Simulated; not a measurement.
# BaYAs: the cost of one run

Computed with an electronic-structure code (DFT PBEsol, scalar-relativistic, plane waves, PAW, unless a step's input says otherwise).

## (1) The system as given

The structure is hexagonal, space group P-6m2 (No. 187). Conventional cell: a = 3.990 Å, b = 3.990 Å, c = 3.865 Å, α = 90.00°, β = 90.00°, γ = 120.00°. Y (site symmetry -6m2) has 6 Ni at 3.01 Å and 6 As at 3.01 Å as nearest neighbours. Around Ni (site symmetry -6m2) lie 3 As at 2.30 Å. As (site symmetry -6m2) has 3 Ni at 2.30 Å and 6 Y at 3.01 Å as nearest neighbours.

As a file:

```xyz
3
Lattice="3.9899 0.0000 0.0000 -1.9950 3.4554 0.0000 0.0000 0.0000 3.8654" Properties=species:S:1:pos:R:3 pbc="T T T"
Y     1.9950    1.1518    1.9327
Ni    0.0000    2.3036    0.0000
As    0.0000    0.0000    0.0000
```

It goes back to an entry of the Materials Project.

It is the result of an earlier relaxation at this level (volume 17.76 Å³/atom; gap on the mesh: none (metal)).

## (2) Swap Ni → Ba

BaYAs starts from the relaxed positions of YNiAs, with all lengths scaled by 1.141 from the atoms' radii.

## (3) Quick check of gap, pressure and forces (BaYAs)

Contents of input.yaml:

```yaml
crystal:
  lattice:
    - [4.5521090047, 0.0, 0.0]
    - [-2.2760545023, 3.9422420389, 0.0]
    - [0.0, 0.0, 4.4100348661]
  atoms:
    - { symbol: "Y", position: [0.6666666667, 0.3333333333, 0.5] }
    - { symbol: Ba, position: [0.3333333333, 0.6666666667, 0.0] }
    - { symbol: As, position: [0.0, 0.0, 0.0] }
basis:
  ecutwfc: 420
kpoints:
  mp_grid: { grid: [6, 6, 4] }
hamiltonian:
  xc: pbesol
scf:
  occupations: { method: gaussian, width: 0.1 }
output:
  forces: true
  stress: true
  eigenvalues: true
```

Command:

```
$ dft run input.yaml --threads 1 --pin off --max-ram 1331MiB --backend cpu --events-out ev --progress --plain --runs-dir out
```

**Question.** How long does this run take on 1 thread of an x86-64 CPU, shared host, and how much memory does it need?

About 2.9 s, with a peak of 0.45 GiB.
